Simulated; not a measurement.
# SnH₄Se₂: a few dozen steps of dynamics

What does SnH₄Se₂ do in its first 25 fs at constant energy, with the temperature set to 1000 K?

Method: PBE/def2-SVP; program: unnamed code, Gaussian basis.

1 further run of the same task is left out (for a known fault of the program).

## (1) The relaxed structure

An earlier PBE0-D4 in a triple-zeta def2 set relaxation fixed the geometry. Sn takes the def2 core potential; no spin-orbit term is included.

SMILES `[SeH][SnH2][SeH]`, 7 atoms, charge 0, spin multiplicity 1.

Atoms are counted from 1 here; the program's logs count them from 0.

Bond lengths: Se1–Sn2 2.531 Å, Se1–H4 1.469 Å, Sn2–Se3 2.531 Å, Sn2–H5 1.704 Å, Sn2–H6 1.701 Å, Se3–H7 1.469 Å. Angles: Sn2–Se1–H4 91.6°, Se1–Sn2–Se3 112.8°, Se1–Sn2–H5 108.6°, Se1–Sn2–H6 106.4°, Se3–Sn2–H5 109.0°, Se3–Sn2–H6 106.0°, H5–Sn2–H6 114.1°, Sn2–Se3–H7 91.7°.

Geometry (Å):

```
Se   -2.14159   -0.49321   -0.57972
Sn   -0.08580    0.46047    0.54660
Se    1.78014   -1.23278    0.78198
H    -1.53996   -0.33115   -1.90972
H     0.47591    1.77917   -0.37467
H    -0.55135    0.86811    2.13111
H     2.12393   -1.11871   -0.64138
```

## (2) Dynamics

The input, in.yaml:

```yaml
crystal:
  periodic: [false, false, false]
  atoms:
    - {symbol: Se, position_ang: [-2.141588, -0.493210, -0.579724]}
    - {symbol: Sn, position_ang: [-0.085798, 0.460465, 0.546598]}
    - {symbol: Se, position_ang: [1.780143, -1.232778, 0.781984]}
    - {symbol: H, position_ang: [-1.539957, -0.331154, -1.909724]}
    - {symbol: H, position_ang: [0.475914, 1.779170, -0.374673]}
    - {symbol: H, position_ang: [-0.551348, 0.868115, 2.131114]}
    - {symbol: H, position_ang: [2.123934, -1.118708, -0.641377]}
basis:
  gaussian: {orbitals: def2-SVP}
hamiltonian: {xc: {name: PBE}}
md: {timestep: 0.5 fs, n_steps: 50, ensemble: nve, temperature: 1000, initial_velocities: maxwell_boltzmann, seed: 807}
```

Started as:

```sh
$ dft run in.yaml --threads 4 --pin off --events-out ev --progress --plain --max-ram 10444MiB
```

Log:

```text
Functional definition: PBE
  name "PBE"
  cite "Perdew, Burke & Ernzerhof, Phys. Rev. Lett. 77, 3865 (1996) doi:10.1103/PhysRevLett.77.3865"
  parent pbe
  parameter kappa = 0.804
  parameter beta = 0.06672455060314922
  exchange = pbe_x(kappa = kappa, mu = beta*pi^2/3)
  correlation = pbe_c(beta = beta)
1215 factors; their error is unknown
mean field evaluation 1: about -136560.2916 eV, gradient 1.8e1 eV
mean field evaluation 2: about -136560.4581 eV, gradient 1.5e1 eV
mean field evaluation 4: about -136561.1909 eV, gradient 6.3e-1 eV
mean field evaluation 8: about -136561.0044 eV, gradient 1.1e-1 eV
mean field evaluation 16: about -136561.0044 eV, gradient 4.5e-5 eV
mean field -136561.00439328 eV, -5018.5243470797 hartree, gradient 4.5e-5 eV, S^2 0.000000; 0 other end points of the search recorded, 0 dependent functions left out
the calculation of the forces begins
reference -136561.00442928 eV, -5018.5243484027 hartree; 47, 47 occupied and 63, 63 virtual orbitals, 1215 factors
md step     0: t =     0.00 fs  T =  1000.0 K  F+E_penalty+E_count = -136561.00439328 eV  E_kin = 0.646300 eV  conserved = -136560.35809329 eV  (24 SCF iters)
these checks for a lower state are left out or cut short: starts, cluster_reference, orbital_swaps, neighbouring_geometries, increment
1215 factors; their error is unknown
mean field -136561.00054891 eV, -5018.5242058016 hartree, gradient 8.8e-5 eV, S^2 0.000000; 0 other end points of the search recorded, 0 dependent functions left out
the calculation of the forces begins
reference -136561.00058489 eV, -5018.5242071239 hartree; 47, 47 occupied and 63, 63 virtual orbitals, 1215 factors
md step     1: t =     0.50 fs  T =   994.1 K  F+E_penalty+E_count = -136561.00054891 eV  E_kin = 0.642468 eV  conserved = -136560.35808102 eV  (23 SCF iters)
these checks for a lower state are left out or cut short: starts, cluster_reference, orbital_swaps, neighbouring_geometries, increment
1215 factors; their error is unknown
mean field -136560.99286115 eV, -5018.5239232816 hartree, gradient 8.8e-5 eV, S^2 0.000000; 0 other end points of the search recorded, 0 dependent functions left out
the calculation of the forces begins
reference -136560.99289713 eV, -5018.5239246040 hartree; 47, 47 occupied and 63, 63 virtual orbitals, 1215 factors
md step     2: t =     1.00 fs  T =   982.2 K  F+E_penalty+E_count = -136560.99286115 eV  E_kin = 0.634806 eV  conserved = -136560.35805525 eV  (23 SCF iters)
[... from here on, the SCF cycles and remarks between the steps are left out ...]
md step     3: t =     1.50 fs  T =   965.2 K  F+E_penalty+E_count = -136560.98180975 eV  E_kin = 0.623793 eV  conserved = -136560.35801698 eV  (24 SCF iters)
md step     4: t =     2.00 fs  T =   944.0 K  F+E_penalty+E_count = -136560.96807971 eV  E_kin = 0.610108 eV  conserved = -136560.35797151 eV  (25 SCF iters)
md step     5: t =     2.50 fs  T =   919.9 K  F+E_penalty+E_count = -136560.95248010 eV  E_kin = 0.594554 eV  conserved = -136560.35792566 eV  (24 SCF iters)
md step     6: t =     3.00 fs  T =   894.2 K  F+E_penalty+E_count = -136560.93582564 eV  E_kin = 0.577938 eV  conserved = -136560.35788776 eV  (27 SCF iters)
md step     7: t =     3.50 fs  T =   867.9 K  F+E_penalty+E_count = -136560.91880743 eV  E_kin = 0.560944 eV  conserved = -136560.35786376 eV  (27 SCF iters)
md step     8: t =     4.00 fs  T =   841.8 K  F+E_penalty+E_count = -136560.90189657 eV  E_kin = 0.544040 eV  conserved = -136560.35785628 eV  (28 SCF iters)
md step     9: t =     4.50 fs  T =   816.1 K  F+E_penalty+E_count = -136560.88530340 eV  E_kin = 0.527441 eV  conserved = -136560.35786263 eV  (28 SCF iters)
md step    10: t =     5.00 fs  T =   790.9 K  F+E_penalty+E_count = -136560.86900499 eV  E_kin = 0.511127 eV  conserved = -136560.35787760 eV  (28 SCF iters)
md step    11: t =     5.50 fs  T =   765.8 K  F+E_penalty+E_count = -136560.85282018 eV  E_kin = 0.494925 eV  conserved = -136560.35789473 eV  (28 SCF iters)
md step    12: t =     6.00 fs  T =   740.5 K  F+E_penalty+E_count = -136560.83650581 eV  E_kin = 0.478597 eV  conserved = -136560.35790867 eV  (27 SCF iters)
md step    13: t =     6.50 fs  T =   714.7 K  F+E_penalty+E_count = -136560.81984234 eV  E_kin = 0.461926 eV  conserved = -136560.35791652 eV  (28 SCF iters)
md step    14: t =     7.00 fs  T =   688.2 K  F+E_penalty+E_count = -136560.80268775 eV  E_kin = 0.444771 eV  conserved = -136560.35791639 eV  (28 SCF iters)
md step    15: t =     7.50 fs  T =   660.8 K  F+E_penalty+E_count = -136560.78500284 eV  E_kin = 0.427094 eV  conserved = -136560.35790868 eV  (28 SCF iters)
md step    16: t =     8.00 fs  T =   632.8 K  F+E_penalty+E_count = -136560.76685145 eV  E_kin = 0.408957 eV  conserved = -136560.35789429 eV  (27 SCF iters)
md step    17: t =     8.50 fs  T =   604.2 K  F+E_penalty+E_count = -136560.74839465 eV  E_kin = 0.390521 eV  conserved = -136560.35787402 eV  (28 SCF iters)
md step    18: t =     9.00 fs  T =   575.6 K  F+E_penalty+E_count = -136560.72988925 eV  E_kin = 0.372042 eV  conserved = -136560.35784691 eV  (27 SCF iters)
md step    19: t =     9.50 fs  T =   547.6 K  F+E_penalty+E_count = -136560.71169951 eV  E_kin = 0.353887 eV  conserved = -136560.35781239 eV  (28 SCF iters)
md step    20: t =    10.00 fs  T =   520.7 K  F+E_penalty+E_count = -136560.69431067 eV  E_kin = 0.336540 eV  conserved = -136560.35777030 eV  (28 SCF iters)
md step    21: t =    10.50 fs  T =   496.1 K  F+E_penalty+E_count = -136560.67833316 eV  E_kin = 0.320612 eV  conserved = -136560.35772150 eV  (27 SCF iters)
md step    22: t =    11.00 fs  T =   474.7 K  F+E_penalty+E_count = -136560.66448168 eV  E_kin = 0.306811 eV  conserved = -136560.35767020 eV  (28 SCF iters)
md step    23: t =    11.50 fs  T =   457.8 K  F+E_penalty+E_count = -136560.65351195 eV  E_kin = 0.295889 eV  conserved = -136560.35762289 eV  (28 SCF iters)
md step    24: t =    12.00 fs  T =   446.4 K  F+E_penalty+E_count = -136560.64611979 eV  E_kin = 0.288532 eV  conserved = -136560.35758774 eV  (28 SCF iters)
md step    25: t =    12.50 fs  T =   441.3 K  F+E_penalty+E_count = -136560.64281664 eV  E_kin = 0.285244 eV  conserved = -136560.35757228 eV  (28 SCF iters)
md step    26: t =    13.00 fs  T =   442.9 K  F+E_penalty+E_count = -136560.64381317 eV  E_kin = 0.286232 eV  conserved = -136560.35758162 eV  (28 SCF iters)
md step    27: t =    13.50 fs  T =   450.8 K  F+E_penalty+E_count = -136560.64894371 eV  E_kin = 0.291327 eV  conserved = -136560.35761637 eV  (28 SCF iters)
md step    28: t =    14.00 fs  T =   464.2 K  F+E_penalty+E_count = -136560.65765845 eV  E_kin = 0.299986 eV  conserved = -136560.35767200 eV  (28 SCF iters)
md step    29: t =    14.50 fs  T =   481.7 K  F+E_penalty+E_count = -136560.66909177 eV  E_kin = 0.311351 eV  conserved = -136560.35774064 eV  (27 SCF iters)
md step    30: t =    15.00 fs  T =   501.9 K  F+E_penalty+E_count = -136560.68219032 eV  E_kin = 0.324379 eV  conserved = -136560.35781119 eV  (28 SCF iters)
md step    31: t =    15.50 fs  T =   523.0 K  F+E_penalty+E_count = -136560.69587813 eV  E_kin = 0.338005 eV  conserved = -136560.35787358 eV  (28 SCF iters)
md step    32: t =    16.00 fs  T =   543.6 K  F+E_penalty+E_count = -136560.70921724 eV  E_kin = 0.351298 eV  conserved = -136560.35791969 eV  (28 SCF iters)
md step    33: t =    16.50 fs  T =   562.6 K  F+E_penalty+E_count = -136560.72153588 eV  E_kin = 0.363592 eV  conserved = -136560.35794435 eV  (28 SCF iters)
md step    34: t =    17.00 fs  T =   579.5 K  F+E_penalty+E_count = -136560.73250408 eV  E_kin = 0.374557 eV  conserved = -136560.35794664 eV  (28 SCF iters)
md step    35: t =    17.50 fs  T =   594.5 K  F+E_penalty+E_count = -136560.74214633 eV  E_kin = 0.384217 eV  conserved = -136560.35792912 eV  (28 SCF iters)
md step    36: t =    18.00 fs  T =   607.9 K  F+E_penalty+E_count = -136560.75079784 eV  E_kin = 0.392901 eV  conserved = -136560.35789682 eV  (28 SCF iters)
md step    37: t =    18.50 fs  T =   620.7 K  F+E_penalty+E_count = -136560.75901842 eV  E_kin = 0.401161 eV  conserved = -136560.35785730 eV  (28 SCF iters)
md step    38: t =    19.00 fs  T =   633.9 K  F+E_penalty+E_count = -136560.76747711 eV  E_kin = 0.409659 eV  conserved = -136560.35781784 eV  (27 SCF iters)
md step    39: t =    19.50 fs  T =   648.4 K  F+E_penalty+E_count = -136560.77683055 eV  E_kin = 0.419044 eV  conserved = -136560.35778623 eV  (28 SCF iters)
md step    40: t =    20.00 fs  T =   665.1 K  F+E_penalty+E_count = -136560.78760141 eV  E_kin = 0.429833 eV  conserved = -136560.35776856 eV  (27 SCF iters)
md step    41: t =    20.50 fs  T =   684.4 K  F+E_penalty+E_count = -136560.80007327 eV  E_kin = 0.442303 eV  conserved = -136560.35777038 eV  (27 SCF iters)
md step    42: t =    21.00 fs  T =   706.2 K  F+E_penalty+E_count = -136560.81420610 eV  E_kin = 0.456410 eV  conserved = -136560.35779571 eV  (28 SCF iters)
md step    43: t =    21.50 fs  T =   729.9 K  F+E_penalty+E_count = -136560.82958515 eV  E_kin = 0.471741 eV  conserved = -136560.35784401 eV  (27 SCF iters)
md step    44: t =    22.00 fs  T =   754.3 K  F+E_penalty+E_count = -136560.84542539 eV  E_kin = 0.487514 eV  conserved = -136560.35791171 eV  (27 SCF iters)
md step    45: t =    22.50 fs  T =   777.7 K  F+E_penalty+E_count = -136560.86063594 eV  E_kin = 0.502645 eV  conserved = -136560.35799058 eV  (28 SCF iters)
md step    46: t =    23.00 fs  T =   798.2 K  F+E_penalty+E_count = -136560.87395206 eV  E_kin = 0.515883 eV  conserved = -136560.35806898 eV  (28 SCF iters)
md step    47: t =    23.50 fs  T =   813.8 K  F+E_penalty+E_count = -136560.88411764 eV  E_kin = 0.525984 eV  conserved = -136560.35813389 eV  (28 SCF iters)
md step    48: t =    24.00 fs  T =   823.0 K  F+E_penalty+E_count = -136560.89008688 eV  E_kin = 0.531913 eV  conserved = -136560.35817383 eV  (28 SCF iters)
md step    49: t =    24.50 fs  T =   824.7 K  F+E_penalty+E_count = -136560.89120251 eV  E_kin = 0.533021 eV  conserved = -136560.35818141 eV  (28 SCF iters)
these checks for a lower state are left out or cut short: starts, cluster_reference, orbital_swaps, neighbouring_geometries, increment
1215 factors; their error is unknown
mean field -136560.88731022 eV, -5018.5200443566 hartree, gradient 1.8e-5 eV, S^2 0.000000; 0 other end points of the search recorded, 0 dependent functions left out
the calculation of the forces begins
reference -136560.88734701 eV, -5018.5200457087 hartree; 47, 47 occupied and 63, 63 virtual orbitals, 1215 factors
1215 factors; their error is unknown
mean field -136560.88731022 eV, -5018.5200443566 hartree, gradient 1.8e-5 eV, S^2 0.000000; 1 other end points of the search recorded, 0 dependent functions left out
the calculation of the forces begins
reference -136560.88734701 eV, -5018.5200457087 hartree; 47, 47 occupied and 63, 63 virtual orbitals, 1215 factors
md step    50: t =    25.00 fs  T =   818.7 K  F+E_penalty+E_count = -136560.88731022 eV  E_kin = 0.529155 eV  conserved = -136560.35815501 eV  (25 SCF iters)
Total energy: -136560.88734701 eV, -5018.5200457087 hartree
Atom 0 at    -2.155198    -0.522746    -0.593135 Å, force    -0.191581     0.118209    -0.076655 eV/Å
Atom 1 at    -0.108072     0.508828     0.548906 Å, force     0.633885    -0.313340     0.440318 eV/Å
Atom 2 at     1.825555    -1.296430     0.787215 Å, force    -0.642118     0.253149     0.295140 eV/Å
Atom 3 at    -2.043418     0.513708    -1.666754 Å, force    -0.011539    -0.160969     0.143295 eV/Å
Atom 4 at     0.541536     1.562804    -0.643413 Å, force     0.015508     0.248898     0.004534 eV/Å
Atom 5 at    -0.377304     1.254884     2.138486 Å, force    -0.035767    -0.265420    -0.516532 eV/Å
Atom 6 at     2.519434    -0.528791    -0.253859 Å, force     0.231614     0.119473    -0.290100 eV/Å
Dipole moment:    -0.025258     0.369318    -0.101115 e Å
```

Run time: 45 s. Hardware: 4 threads of Arm Neoverse V2, shared host.

## (3) Frames and traces

Every 4 steps, with energies from the start:

| time (fs) | T (K) | potential (meV) | conserved (meV) | Sn2–H5 (Å) |
| --- | --- | --- | --- | --- |
| 0.0 | 1000 | 0.0 | 0.00 | 1.704 |
| 2.0 | 944 | 36.3 | 0.12 | 1.665 |
| 4.0 | 842 | 102.5 | 0.24 | 1.662 |
| 6.0 | 741 | 167.9 | 0.18 | 1.699 |
| 8.0 | 633 | 237.5 | 0.20 | 1.755 |
| 10.0 | 521 | 310.1 | 0.32 | 1.805 |
| 12.0 | 446 | 358.3 | 0.50 | 1.829 |
| 14.0 | 464 | 346.7 | 0.42 | 1.821 |
| 16.0 | 544 | 295.2 | 0.17 | 1.783 |
| 18.0 | 608 | 253.6 | 0.20 | 1.730 |
| 20.0 | 665 | 216.8 | 0.32 | 1.686 |
| 22.0 | 754 | 159.0 | 0.18 | 1.673 |
| 24.0 | 823 | 114.3 | -0.08 | 1.697 |

Positions (Å) and forces (eV/Å) at 25.0 fs:

```xyz
7

Se   -2.155   -0.523   -0.593   -0.192    0.118   -0.077
Sn   -0.108    0.509    0.549    0.634   -0.313    0.440
Se    1.826   -1.296    0.787   -0.642    0.253    0.295
H    -2.043    0.514   -1.667   -0.012   -0.161    0.143
H     0.542    1.563   -0.643    0.016    0.249    0.005
H    -0.377    1.255    2.138   -0.036   -0.265   -0.517
H     2.519   -0.529   -0.254    0.232    0.119   -0.290
```

## (4) What came out

```
                              quantity                          value
                                length             50 steps of 0.5 fs
     temperature, first and last frame                    1000, 819 K
              temperature, second half  mean 634 K, from 441 to 825 K
                swing of the potential                        362 meV
largest change of the conserved energy                       0.52 meV
                       range of Sn2–H5               1.658 to 1.830 Å
```

What this shows: The temperature starts at 1000 K and ranges from 441 to 1000 K; in so small a system it swings widely. The conserved energy moves by 0.52 meV, 0.1 % of the potential's swing, so the step is short enough for this stretch. Sn2–H5 swings most, by 0.17 Å; no bond breaks. A run of 25 fs gives no averages.
